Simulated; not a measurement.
**GeH₄O (triplet): correlated methods under varied settings at distance Ge1–H5 along a hydrogen transfer = 2.053 Å**

Aim: run GeH₄O (triplet) at one geometry under a spread of methods and options, and see what each costs and gives.

Computed with an electronic-structure code, Gaussian basis. Level: the settings change from run to run.

15 further runs of the same task are left out: 13 that didn't finish, 2 set aside as unsound or not needed.

## Step 1: The geometry

The geometry derives from fragments relaxed apart (PBE0/def2-TZVP) and kept rigid, so it is no stationary point. A hydrogen atom is moved between rigid fragments. No spin-orbit coupling is included. The filled d shell of Ge may be among the frozen orbitals whatever the setting's name suggests; the logs give the count.

6 atoms, charge 0, spin multiplicity 3.

Atoms are counted from 1 here; the program's logs count them from 0.

Bond lengths: Ge1–H2 1.534 Å, Ge1–H3 1.534 Å, Ge1–H4 1.534 Å, H5–O6 1.198 Å. Angles: H2–Ge1–H3 109.5°, H2–Ge1–H4 109.5°, H3–Ge1–H4 109.5°.

## Step 2: NEVPT4(SD)(14,8)/STO-3G

The input, in.yaml:

```yaml
crystal:
  periodic: [false, false, false]
  atoms:
    - {symbol: Ge, position_ang: [-0.566917, 0.000000, 0.000000]}
    - {symbol: H, position_ang: [-1.078367, 1.446599, 0.000000]}
    - {symbol: H, position_ang: [-1.078366, -0.723300, 1.252792]}
    - {symbol: H, position_ang: [-1.078367, -0.723299, -1.252792]}
    - {symbol: H, position_ang: [1.486083, 0.000000, 0.000000]}
    - {symbol: O, position_ang: [2.684083, 0.000000, 0.000000]}
basis:
  gaussian: {orbitals: STO-3G}
magnetization: {spin_polarized: false, initial_magnetization: 2}
hamiltonian: {pseudopotentials: {relativity: scalar}}
correlation: {method: fic_nevpt4_sd, electrons: valence, active_space: {window: {electrons: 14, orbitals: 8}}}
scf: {lower_state_search: light}
```

On the command line:

```sh
$ dft run in.yaml --threads 1 --pin off --events-out ev --progress --plain --max-ram 2393MiB
```

Standard output:

```text
Functional definition: HF
  name "HF"
  cite "Fock, Z. Phys. 61, 126 (1930) doi:10.1007/BF01340294"
  parent pbe
  exchange = exact_x
  correlation = 0
296 factors; integrals over basis functions are off by at most 3.5e-5 eV
mean field evaluation 1: about -58357.1186 eV, gradient 1.2e1 eV
mean field evaluation 2: about -58357.1409 eV, gradient 1.2e1 eV
mean field evaluation 4: about -58358.2514 eV, gradient 8.5e-1 eV
mean field evaluation 8: about -58358.2572 eV, gradient 8.9e-4 eV
mean field evaluation 16: about -58356.8174 eV, gradient 4.9e-4 eV
mean field evaluation 32: about -58358.2572 eV, gradient 1.5e-4 eV
mean field evaluation 64: about -58356.7569 eV, gradient 3.3e0 eV
mean field -58358.25721840 eV, -2144.6263961289 hartree, gradient 6.3e-6 eV, S^2 2.000000; 7 other end points of the search recorded, 0 dependent functions left out
reference -58358.25721840 eV, -2144.6263961289 hartree; 23, 21 occupied and 4, 6 virtual orbitals, 296 factors
state -58358.25726456 eV, -2144.6263978249 hartree
state -58358.25726456 eV, -2144.6263978249 hartree; corrected -58360.70150685 eV, -2144.7162220726 hartree
Total energy: -58360.70150685 eV, -2144.7162220726 hartree
Relativity: scalar
```

Wall time 3.7 s (1 thread of Intel Xeon Platinum 8375C at 2.90GHz, shared host).

From the report: 24 determinants; active occupations 2.00, 2.00, 2.00, 2.00, 2.00, 2.00, 1.00, 1.00.

## Step 3: CCSD(T) on ROHF/cc-pVDZ

in.yaml: that of step 2 with these lines changed.

```diff
@@ -10,6 +10,5 @@
 basis:
-  gaussian: {orbitals: STO-3G}
+  gaussian: {orbitals: cc-pVDZ}
 magnetization: {spin_polarized: false, initial_magnetization: 2}
-hamiltonian: {pseudopotentials: {relativity: scalar}}
-correlation: {method: fic_nevpt4_sd, electrons: valence, active_space: {window: {electrons: 14, orbitals: 8}}}
-scf: {lower_state_search: light}
+correlation: {method: ccsd_t, electrons: outside_noble_gas}
+scf: {lower_state_search: off}
```

The command is unchanged.

Standard output:

```text
Functional definition: HF
  name "HF"
  cite "Fock, Z. Phys. 61, 126 (1930) doi:10.1007/BF01340294"
  parent pbe
  exchange = exact_x
  correlation = 0
these checks for a lower state are left out or cut short: stability, starts, cluster_reference, orbital_swaps, neighbouring_geometries, increment
628 factors; integrals over basis functions are off by at most 9.4e-4 eV
mean field evaluation 1: about -58564.3621 eV, gradient 2.6e1 eV
mean field evaluation 2: about -58564.3732 eV, gradient 2.6e1 eV
mean field evaluation 4: about -58569.2194 eV, gradient 3.4e0 eV
mean field evaluation 8: about -58569.2994 eV, gradient 8.7e-1 eV
mean field -58569.30610497 eV, -2152.3822996559 hartree, gradient 4.3e-6 eV, S^2 2.000000; 0 other end points of the search recorded, 0 dependent functions left out
15 core orbitals not correlated: weight in the atoms' cores, before any rotation towards them, 0.999 or more for the frozen orbitals, at most 0.000 for the correlated occupied ones
reference -58569.30610497 eV, -2152.3822996559 hartree; 8, 6 occupied and 38, 40 virtual orbitals, 628 factors
second order -6.95587880 eV of doubles, -0.14625560 eV of singles
cycle   1  -7.85562416 eV  change   -7.5e-1 eV  update   7.1e-2
cycle   2  -8.15646098 eV  change   -3.0e-1 eV  update   2.7e-2
cycle   3  -8.21048605 eV  change   -5.4e-2 eV  update   1.3e-2
cycle   4  -8.20911364 eV  change    1.4e-3 eV  update   5.7e-3
cycle   5  -8.20924230 eV  change   -1.3e-4 eV  update   2.3e-3
cycle   6  -8.20948887 eV  change   -2.5e-4 eV  update   9.9e-4
cycle   7  -8.20946187 eV  change    2.7e-5 eV  update   3.3e-4
cycle   8  -8.20957980 eV  change   -1.2e-4 eV  update   1.3e-4
cycle   9  -8.20961153 eV  change   -3.2e-5 eV  update   4.9e-5
cycle  10  -8.20958825 eV  change    2.3e-5 eV  update   2.0e-5
cycle  11  -8.20958763 eV  change    6.2e-7 eV  update   9.0e-6
perturbative correction -0.14543082 eV, -0.0053444839 hartree
Total energy: -58577.66112341 eV, -2152.6893409206 hartree
Checks for a lower state left out: stability, starts, cluster_reference, orbital_swaps, neighbouring_geometries, increment
```

Run time: 2.8 s. Hardware: 1 thread of Intel Xeon Platinum 8375C at 2.90GHz, shared host.

From the report: correlation -8.3550 eV; T1 0.022; largest double amplitude 0.05.

## Step 4: CCSD/cc-pVDZ

in.yaml: that of step 3 with these lines changed.

```diff
@@ -12,3 +12,4 @@
 magnetization: {spin_polarized: false, initial_magnetization: 2}
-correlation: {method: ccsd_t, electrons: outside_noble_gas}
+hamiltonian: {xc: {name: B3LYP}}
+correlation: {method: ccsd, electrons: outside_noble_gas}
 scf: {lower_state_search: off}
```

Launched as before.

Standard output:

```text
Functional definition: B3LYP
  name "B3LYP"
  cite "Stephens, Devlin, Chabalowski & Frisch, J. Phys. Chem. 98, 11623 (1994) doi:10.1021/j100096a001"
  cite "Becke, Phys. Rev. A 38, 3098 (1988) doi:10.1103/PhysRevA.38.3098"
  cite "Lee, Yang & Parr, Phys. Rev. B 37, 785 (1988) doi:10.1103/PhysRevB.37.785"
  cite "Vosko, Wilk & Nusair, Can. J. Phys. 58, 1200 (1980) doi:10.1139/p80-159"
  parameter a0 = 0.2
  parameter ax = 0.72
  parameter ac = 0.81
  exchange = (1 - a0 - ax)*slater_x + ax*b88_x + a0*exact_x
  correlation = (1 - ac)*vwn_rpa_c + ac*lyp_c
these checks for a lower state are left out or cut short: stability, starts, cluster_reference, orbital_swaps, neighbouring_geometries, increment
628 factors; integrals over basis functions are off by at most 9.4e-4 eV
mean field evaluation 1: about -58625.0321 eV, gradient 2.3e1 eV
mean field evaluation 2: about -58625.0643 eV, gradient 2.3e1 eV
mean field evaluation 4: about -58625.8286 eV, gradient 1.2e1 eV
mean field evaluation 8: about -58626.3754 eV, gradient 9.0e-1 eV
mean field evaluation 16: about -58626.3907 eV, gradient 3.4e-4 eV
mean field -58626.39072817 eV, -2154.4801208654 hartree, gradient 8.4e-7 eV, S^2 2.000000; 0 other end points of the search recorded, 0 dependent functions left out
15 core orbitals not correlated: weight in the atoms' cores, before any rotation towards them, 0.999 or more for the frozen orbitals, at most 0.000 for the correlated occupied ones
reference -58568.77023309 eV, -2152.3626067278 hartree; 8, 6 occupied and 38, 40 virtual orbitals, 628 factors
second order -7.22337099 eV of doubles, -0.44148640 eV of singles
cycle   1  -8.23771929 eV  change   -5.7e-1 eV  update   6.6e-2
cycle   2  -8.46903340 eV  change   -2.3e-1 eV  update   2.5e-2
cycle   3  -8.54875220 eV  change   -8.0e-2 eV  update   1.1e-2
cycle   4  -8.55039301 eV  change   -1.6e-3 eV  update   3.1e-3
cycle   5  -8.55095994 eV  change   -5.7e-4 eV  update   1.3e-3
cycle   6  -8.55106265 eV  change   -1.0e-4 eV  update   5.8e-4
cycle   7  -8.55102346 eV  change    3.9e-5 eV  update   2.2e-4
cycle   8  -8.55109106 eV  change   -6.8e-5 eV  update   9.5e-5
cycle   9  -8.55111479 eV  change   -2.4e-5 eV  update   4.0e-5
cycle  10  -8.55109849 eV  change    1.6e-5 eV  update   1.7e-5
Total energy: -58577.32133158 eV, -2152.6768538010 hartree
Checks for a lower state left out: stability, starts, cluster_reference, orbital_swaps, neighbouring_geometries, increment
```

It took 3.2 s on 1 thread of Intel Xeon Platinum 8375C at 2.90GHz, shared host.

From the report: correlation -8.5511 eV; T1 0.023; largest double amplitude 0.04. The orbitals are Kohn-Sham ones, so correlation energy and T1 don't compare with those on Hartree-Fock orbitals.

## Step 5: NEVPT2(6,5)/STO-3G

in.yaml: that of step 4 with these lines changed.

```diff
@@ -10,6 +10,4 @@
 basis:
-  gaussian: {orbitals: cc-pVDZ}
+  gaussian: {orbitals: STO-3G}
 magnetization: {spin_polarized: false, initial_magnetization: 2}
-hamiltonian: {xc: {name: B3LYP}}
-correlation: {method: ccsd, electrons: outside_noble_gas}
-scf: {lower_state_search: off}
+correlation: {method: sc_nevpt2, electrons: outside_noble_gas, active_space: {window: {electrons: 6, orbitals: 5}}}
```

Launched as before.

Standard output:

```text
Functional definition: HF
  name "HF"
  cite "Fock, Z. Phys. 61, 126 (1930) doi:10.1007/BF01340294"
  parent pbe
  exchange = exact_x
  correlation = 0
296 factors; integrals over basis functions are off by at most 3.5e-5 eV
mean field evaluation 1: about -57898.7965 eV, gradient 1.2e1 eV
mean field evaluation 2: about -57898.8189 eV, gradient 1.2e1 eV
mean field evaluation 4: about -57899.9455 eV, gradient 8.5e-1 eV
mean field evaluation 8: about -57899.9519 eV, gradient 8.3e-4 eV
mean field evaluation 16: about -57898.4913 eV, gradient 4.7e-4 eV
mean field evaluation 32: about -57899.9519 eV, gradient 1.5e-4 eV
mean field evaluation 64: about -57899.9519 eV, gradient 1.1e-4 eV
mean field -57899.95191554 eV, -2127.7839868990 hartree, gradient 8.0e-6 eV, S^2 2.000000; 6 other end points of the search recorded, 0 dependent functions left out
reference -57899.95191554 eV, -2127.7839868990 hartree; 23, 21 occupied and 4, 6 virtual orbitals, 296 factors
state -57901.23065605 eV, -2127.8309797462 hartree
state -57901.23065605 eV, -2127.8309797462 hartree; corrected -57902.11916075 eV, -2127.8636316914 hartree
state -57900.38119543 eV, -2127.7997626442 hartree
state -57900.38119543 eV, -2127.7997626442 hartree; corrected -57901.80441307 eV, -2127.8520649278 hartree
state -57901.23065605 eV, -2127.8309797462 hartree; corrected -57902.11916075 eV, -2127.8636316914 hartree
2 active orbitals were swapped for others, from the solution at -57900.38113231 eV, -2127.7997603243 hartree to that at -57901.23054412 eV, -2127.8309756328 hartree; typed "places" are swapped only where nearly empty or full, and so, without "given_window_search", are "orbital_numbers", "shells" and a window whose orbitals a file names under [Active]
Total energy: -57902.11916075 eV, -2127.8636316914 hartree
```

Wall time 3 s (1 thread of Intel Xeon Platinum 8375C at 2.90GHz, shared host).

From the report: 100 determinants; active occupations 2.00, 1.94, 1.00, 1.00, 0.06.

## Step 6: MP2 on ROHF/cc-pVDZ

in.yaml: that of step 5 with these lines changed.

```diff
@@ -10,4 +10,5 @@
 basis:
-  gaussian: {orbitals: STO-3G}
+  gaussian: {orbitals: cc-pVDZ}
 magnetization: {spin_polarized: false, initial_magnetization: 2}
-correlation: {method: sc_nevpt2, electrons: outside_noble_gas, active_space: {window: {electrons: 6, orbitals: 5}}}
+correlation: {method: mp2, electrons: outside_noble_gas}
+scf: {lower_state_search: light}
```

The command is unchanged.

Standard output:

```text
Functional definition: HF
  name "HF"
  cite "Fock, Z. Phys. 61, 126 (1930) doi:10.1007/BF01340294"
  parent pbe
  exchange = exact_x
  correlation = 0
628 factors; integrals over basis functions are off by at most 9.4e-4 eV
mean field evaluation 1: about -58564.3621 eV, gradient 2.6e1 eV
mean field evaluation 2: about -58564.3732 eV, gradient 2.6e1 eV
mean field evaluation 4: about -58569.2194 eV, gradient 3.4e0 eV
mean field evaluation 8: about -58569.2994 eV, gradient 8.7e-1 eV
mean field evaluation 16: about -58569.3061 eV, gradient 7.3e-4 eV
mean field evaluation 32: about -58566.7109 eV, gradient 1.1e1 eV
mean field evaluation 64: about -58569.3061 eV, gradient 1.4e-5 eV
mean field evaluation 96: about -58569.3061 eV, gradient 2.8e-6 eV
mean field -58569.30610497 eV, -2152.3822996559 hartree, gradient 2.2e-9 eV, S^2 2.000000; 7 other end points of the search recorded, 0 dependent functions left out
mean field evaluation 128: about -58562.1546 eV, gradient 8.9e0 eV
15 core orbitals not correlated: weight in the atoms' cores, before any rotation towards them, 0.999 or more for the frozen orbitals, at most 0.000 for the correlated occupied ones
reference -58569.30610497 eV, -2152.3822996559 hartree; 8, 6 occupied and 38, 40 virtual orbitals, 628 factors
second order -6.95587882 eV of doubles, -0.14625560 eV of singles
Total energy: -58576.40823939 eV, -2152.6432982819 hartree
```

Wall time 12 s (1 thread of Intel Xeon Platinum 8375C at 2.90GHz, shared host).

(Part 1 of 2 ends here.)
